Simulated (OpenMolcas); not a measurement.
# I³⁺: CASSCF and CASPT2 terms and fine-structure levels, part 2 of 3

Which level of I³⁺ lies lowest, and where do the others fall? The reference wave functions come first, then spin-orbit coupling, then second-order correlation under several settings.

OpenMolcas 26.06; ANO-RCC, DKH2, active space 4 electrons in 8 orbitals (5s 5p 6s 6p), orbitals: per spin and parity. The steps go on from the part before.

### Step 10. CASPT2: IPEA 0.25, imaginary shift 0.1 (closed shells correlated: 4d)

a.inp

```
>>> COPY JOB001 $Project.JobIph
&CASPT2
Multistate=3 1 2 3
Frozen=9 9
IPEA=0.25
Imaginary=0.1
MaxIter=60
WThr=0.0 0.3 0.05
PrWF=0.5
NoMix
>>> COPY JOB002 $Project.JobIph
&CASPT2
Multistate=11 1 2 3 4 5 6 7 8 9 10 11
Frozen=9 9
IPEA=0.25
Imaginary=0.1
MaxIter=60
WThr=0.0 0.3 0.05
PrWF=0.5
NoMix
>>> COPY JOB003 $Project.JobIph
&CASPT2
Multistate=1 1
Frozen=9 9
IPEA=0.25
Imaginary=0.1
MaxIter=60
WThr=0.0 0.3 0.05
PrWF=0.5
NoMix
>>> COPY JOB004 $Project.JobIph
&CASPT2
Multistate=9 1 2 3 4 5 6 7 8 9
Frozen=9 9
IPEA=0.25
Imaginary=0.1
MaxIter=60
WThr=0.0 0.3 0.05
PrWF=0.5
NoMix
>>> COPY JOB005 $Project.JobIph
&CASPT2
Multistate=8 1 2 3 4 5 6 7 8
Frozen=9 9
IPEA=0.25
Imaginary=0.1
MaxIter=60
WThr=0.0 0.3 0.05
PrWF=0.5
NoMix
```

The log of the run:

```text
Orbital specifications:
      -----------------------

      Symmetry species                           1   2
                                                ag  au
      Frozen orbitals                            9   9
      Inactive orbitals                          5   0
      Active orbitals                            2   6
      Secondary orbitals                        61  47
      Deleted orbitals                           0   0
      Number of basis functions                 77  62
Type of calculation                        MS-CASPT2
      Fock operator                              state-specific
      IPEA shift                                 0.25
      Real shift                                 0.00
      Imaginary shift                            0.10
      The input orbitals will be transformed to quasi-canonical
Reference energy:       -7108.7771356251
      E2 (Non-variational):      -0.5471378007
      Shift correction:          -0.0001914176
      E2 (Variational):          -0.5473292183
      Total energy:           -7109.3244648434
      Residual norm:              0.0000002815
      Reference weight:           0.92715
      Contributions to the CASPT2 correlation energy
      Active & Virtual Only:         -0.0465379805
      One Inactive Excited:          -0.1401058944
      Two Inactive Excited:          -0.3604939259
Reference energy:       -7108.7771356251
      E2 (Non-variational):      -0.5471377931
      Shift correction:          -0.0001914175
      E2 (Variational):          -0.5473292106
      Total energy:           -7109.3244648357
      Residual norm:              0.0000002815
      Reference weight:           0.92715
      Contributions to the CASPT2 correlation energy
      Active & Virtual Only:         -0.0465379729
      One Inactive Excited:          -0.1401058944
      Two Inactive Excited:          -0.3604939259
::    CASPT2 Root  1     Total energy:  -7109.32446484
::    CASPT2 Root  2     Total energy:  -7109.32446484
::    CASPT2 Root  3     Total energy:  -7109.32446265
::    MS-CASPT2 Root  1     Total energy:  -7109.32446484
::    MS-CASPT2 Root  2     Total energy:  -7109.32446484
::    MS-CASPT2 Root  3     Total energy:  -7109.32446265
Orbital specifications:
      -----------------------

      Symmetry species                           1   2
                                                ag  au
      Frozen orbitals                            9   9
      Inactive orbitals                          5   0
      Active orbitals                            2   6
      Secondary orbitals                        61  47
      Deleted orbitals                           0   0
      Number of basis functions                 77  62
Type of calculation                        MS-CASPT2
      Fock operator                              state-specific
      IPEA shift                                 0.25
      Real shift                                 0.00
      Imaginary shift                            0.10
      The input orbitals will be transformed to quasi-canonical
Reference energy:       -7108.7221610141
      E2 (Non-variational):      -0.5602924387
      Shift correction:          -0.0002657583
      E2 (Variational):          -0.5605581970
      Total energy:           -7109.2827192111
      Residual norm:              0.0000007594
      Reference weight:           0.91926
      Contributions to the CASPT2 correlation energy
      Active & Virtual Only:         -0.0597550125
      One Inactive Excited:          -0.1398921377
      Two Inactive Excited:          -0.3606452886
Reference energy:       -7108.7221610141
      E2 (Non-variational):      -0.5600157326
      Shift correction:          -0.0002621906
      E2 (Variational):          -0.5602779232
      Total energy:           -7109.2824389372
      Residual norm:              0.0000007098
      Reference weight:           0.91955
      Contributions to the CASPT2 correlation energy
      Active & Virtual Only:         -0.0594682152
      One Inactive Excited:          -0.1399004588
      Two Inactive Excited:          -0.3606470586
::    CASPT2 Root  1     Total energy:  -7109.28271921
::    CASPT2 Root  2     Total energy:  -7109.28243894
::    CASPT2 Root  3     Total energy:  -7109.28244418
::    CASPT2 Root  4     Total energy:  -7109.28236022
::    CASPT2 Root  5     Total energy:  -7109.28243893
::    CASPT2 Root  6     Total energy:  -7109.21067944
::    CASPT2 Root  7     Total energy:  -7108.38116691
::    CASPT2 Root  8     Total energy:  -7108.38333235
::    CASPT2 Root  9     Total energy:  -7108.38376472
::    CASPT2 Root 10     Total energy:  -7108.38381403
::    CASPT2 Root 11     Total energy:  -7108.38006578
::    MS-CASPT2 Root  1     Total energy:  -7109.28343160
::    MS-CASPT2 Root  2     Total energy:  -7109.28317933
::    MS-CASPT2 Root  3     Total energy:  -7109.28313893
::    MS-CASPT2 Root  4     Total energy:  -7109.28310613
::    MS-CASPT2 Root  5     Total energy:  -7109.28305811
::    MS-CASPT2 Root  6     Total energy:  -7109.21067265
::    MS-CASPT2 Root  7     Total energy:  -7108.38311770
::    MS-CASPT2 Root  8     Total energy:  -7108.38306649
::    MS-CASPT2 Root  9     Total energy:  -7108.38262980
::    MS-CASPT2 Root 10     Total energy:  -7108.38046188
::    MS-CASPT2 Root 11     Total energy:  -7108.37936206
Orbital specifications:
      -----------------------

      Symmetry species                           1   2
                                                ag  au
      Frozen orbitals                            9   9
      Inactive orbitals                          5   0
      Active orbitals                            2   6
      Secondary orbitals                        61  47
      Deleted orbitals                           0   0
      Number of basis functions                 77  62
Type of calculation                        SS-CASPT2
      Fock operator                              state-specific
      IPEA shift                                 0.25
      Real shift                                 0.00
      Imaginary shift                            0.10
      The input orbitals will be transformed to quasi-canonical
Reference energy:       -7108.5197651981
      E2 (Non-variational):      -0.4926225354
      Shift correction:          -0.0001175369
      E2 (Variational):          -0.4927400723
      Total energy:           -7109.0125052704
      Residual norm:              0.0000002062
      Reference weight:           0.94198
      Contributions to the CASPT2 correlation energy
      Active & Virtual Only:         -0.0187702062
      One Inactive Excited:          -0.1134349935
      Two Inactive Excited:          -0.3604173357
::    CASPT2 Root  1     Total energy:  -7109.01250527
Orbital specifications:
      -----------------------

      Symmetry species                           1   2
                                                ag  au
      Frozen orbitals                            9   9
      Inactive orbitals                          5   0
      Active orbitals                            2   6
      Secondary orbitals                        61  47
      Deleted orbitals                           0   0
      Number of basis functions                 77  62
Type of calculation                        MS-CASPT2
      Fock operator                              state-specific
      IPEA shift                                 0.25
      Real shift                                 0.00
      Imaginary shift                            0.10
      The input orbitals will be transformed to quasi-canonical
Reference energy:       -7108.3372967418
      E2 (Non-variational):      -0.5810891840
      Shift correction:          -0.0040192070
      E2 (Variational):          -0.5851083910
      Total energy:           -7108.9224051328
      Residual norm:              0.0000005682
      Reference weight:           0.84044
      Contributions to the CASPT2 correlation energy
      Active & Virtual Only:         -0.0872462330
      One Inactive Excited:          -0.1333354053
      Two Inactive Excited:          -0.3605075458
Reference energy:       -7108.3372967418
      E2 (Non-variational):      -0.5829695325
      Shift correction:          -0.0047957155
      E2 (Variational):          -0.5877652480
      Total energy:           -7108.9250619898
      Residual norm:              0.0000006529
      Reference weight:           0.83302
      Contributions to the CASPT2 correlation energy
      Active & Virtual Only:         -0.0890677027
      One Inactive Excited:          -0.1333941943
      Two Inactive Excited:          -0.3605076355
::    CASPT2 Root  1     Total energy:  -7108.92240513
::    CASPT2 Root  2     Total energy:  -7108.92506199
::    CASPT2 Root  3     Total energy:  -7108.92241665
::    CASPT2 Root  4     Total energy:  -7108.92213153
::    CASPT2 Root  5     Total energy:  -7108.92246729
::    CASPT2 Root  6     Total energy:  -7108.85125209
::    CASPT2 Root  7     Total energy:  -7108.85124622
::    CASPT2 Root  8     Total energy:  -7108.85125242
::    CASPT2 Root  9     Total energy:  -7108.75776637
::    MS-CASPT2 Root  1     Total energy:  -7108.92506344
::    MS-CASPT2 Root  2     Total energy:  -7108.92247709
::    MS-CASPT2 Root  3     Total energy:  -7108.92243847
::    MS-CASPT2 Root  4     Total energy:  -7108.92238005
::    MS-CASPT2 Root  5     Total energy:  -7108.92213209
::    MS-CASPT2 Root  6     Total energy:  -7108.85125242
::    MS-CASPT2 Root  7     Total energy:  -7108.85125209
::    MS-CASPT2 Root  8     Total energy:  -7108.85124622
::    MS-CASPT2 Root  9     Total energy:  -7108.75775782
Orbital specifications:
      -----------------------

      Symmetry species                           1   2
                                                ag  au
      Frozen orbitals                            9   9
      Inactive orbitals                          5   0
      Active orbitals                            2   6
      Secondary orbitals                        61  47
      Deleted orbitals                           0   0
      Number of basis functions                 77  62
Type of calculation                        MS-CASPT2
      Fock operator                              state-specific
      IPEA shift                                 0.25
      Real shift                                 0.00
      Imaginary shift                            0.10
      The input orbitals will be transformed to quasi-canonical
Reference energy:       -7108.1393914921
      E2 (Non-variational):      -0.6540145091
      Shift correction:          -0.0042150192
      E2 (Variational):          -0.6582295283
      Total energy:           -7108.7976210204
      Residual norm:              0.0000003056
      Reference weight:           0.81962
      Contributions to the CASPT2 correlation energy
      Active & Virtual Only:         -0.1196360477
      One Inactive Excited:          -0.1738063060
      Two Inactive Excited:          -0.3605721553
Reference energy:       -7108.1393914921
      E2 (Non-variational):      -0.6540127293
      Shift correction:          -0.0042143628
      E2 (Variational):          -0.6582270920
      Total energy:           -7108.7976185842
      Residual norm:              0.0000003051
      Reference weight:           0.81963
      Contributions to the CASPT2 correlation energy
      Active & Virtual Only:         -0.1196343069
      One Inactive Excited:          -0.1738062670
      Two Inactive Excited:          -0.3605721553
::    CASPT2 Root  1     Total energy:  -7108.79762102
::    CASPT2 Root  2     Total energy:  -7108.79761858
::    CASPT2 Root  3     Total energy:  -7108.79935528
::    CASPT2 Root  4     Total energy:  -7108.79739239
::    CASPT2 Root  5     Total energy:  -7108.79228008
::    CASPT2 Root  6     Total energy:  -7108.72710821
::    CASPT2 Root  7     Total energy:  -7108.72710823
::    CASPT2 Root  8     Total energy:  -7108.72710822
::    MS-CASPT2 Root  1     Total energy:  -7108.79936034
::    MS-CASPT2 Root  2     Total energy:  -7108.79764566
::    MS-CASPT2 Root  3     Total energy:  -7108.79762097
::    MS-CASPT2 Root  4     Total energy:  -7108.79736263
::    MS-CASPT2 Root  5     Total energy:  -7108.79227776
::    MS-CASPT2 Root  6     Total energy:  -7108.72710823
::    MS-CASPT2 Root  7     Total energy:  -7108.72710822
::    MS-CASPT2 Root  8     Total energy:  -7108.72710821
```

Time for this run: 58 s (1 thread of Arm Neoverse V1, shared host).

SS-CASPT2: lowest energy less the reference's lowest, -0.5473 hartree; reference weights 0.803 to 0.942, a spread that points to intruder states, a small active space or orbitals unfit for some roots. These are the single-state energies of the run (the lines without MS-).

Fine-structure levels, from the RASSI matrix with the averaged CASPT2 term energies on its diagonal:

```json
{"Configuration": "5s2 5p2", "Term": "3P", "J": "0", "E (eV)": "0.0000", "g": "", "Leading %": "93", "Second": "7 1S"}
{"Configuration": "5s2 5p2", "Term": "3P", "J": "1", "E (eV)": "0.704", "g": "1.501", "Leading %": "100", "Second": ""}
{"Configuration": "5s2 5p2", "Term": "3P", "J": "2", "E (eV)": "1.198", "g": "1.390", "Leading %": "78", "Second": "22 1D"}
{"Configuration": "5s2 5p2", "Term": "1D", "J": "2", "E (eV)": "2.543", "g": "1.112", "Leading %": "78", "Second": "22 3P"}
{"Configuration": "5s2 5p2", "Term": "1S", "J": "0", "E (eV)": "4.505", "g": "", "Leading %": "93", "Second": "7 3P"}
{"Configuration": "5s 5p3", "Term": "5S*", "J": "2", "E (eV)": "9.445", "g": "1.984", "Leading %": "96", "Second": "3 3P*"}
{"Configuration": "5s 5p3", "Term": "3D*", "J": "1", "E (eV)": "11.739", "g": "0.567", "Leading %": "92", "Second": "6 3P*"}
{"Configuration": "5s 5p3", "Term": "3D*", "J": "2", "E (eV)": "11.805", "g": "1.201", "Leading %": "91", "Second": "8 3P*"}
{"Configuration": "5s 5p3", "Term": "3D*", "J": "3", "E (eV)": "12.067", "g": "1.334", "Leading %": "100", "Second": ""}
{"Configuration": "5s 5p3", "Term": "3P*", "J": "0", "E (eV)": "13.921", "g": "", "Leading %": "100", "Second": ""}
{"Configuration": "5s 5p3", "Term": "3P*", "J": "1", "E (eV)": "14.001", "g": "1.457", "Leading %": "91", "Second": "6 3D*"}
{"Configuration": "5s 5p3", "Term": "3P*", "J": "2", "E (eV)": "14.120", "g": "1.413", "Leading %": "75", "Second": "15 1D*"}
{"Configuration": "5s 5p3", "Term": "1D*", "J": "2", "E (eV)": "15.694", "g": "1.073", "Leading %": "85", "Second": "14 3P*"}
{"Configuration": "5s 5p3", "Term": "3S*", "J": "1", "E (eV)": "16.233", "g": "1.756", "Leading %": "74", "Second": "23 1P*"}
{"Configuration": "5s 5p3", "Term": "1P*", "J": "1", "E (eV)": "17.825", "g": "1.222", "Leading %": "76", "Second": "23 3S*"}
```

(Continued in part 3 of 3.)
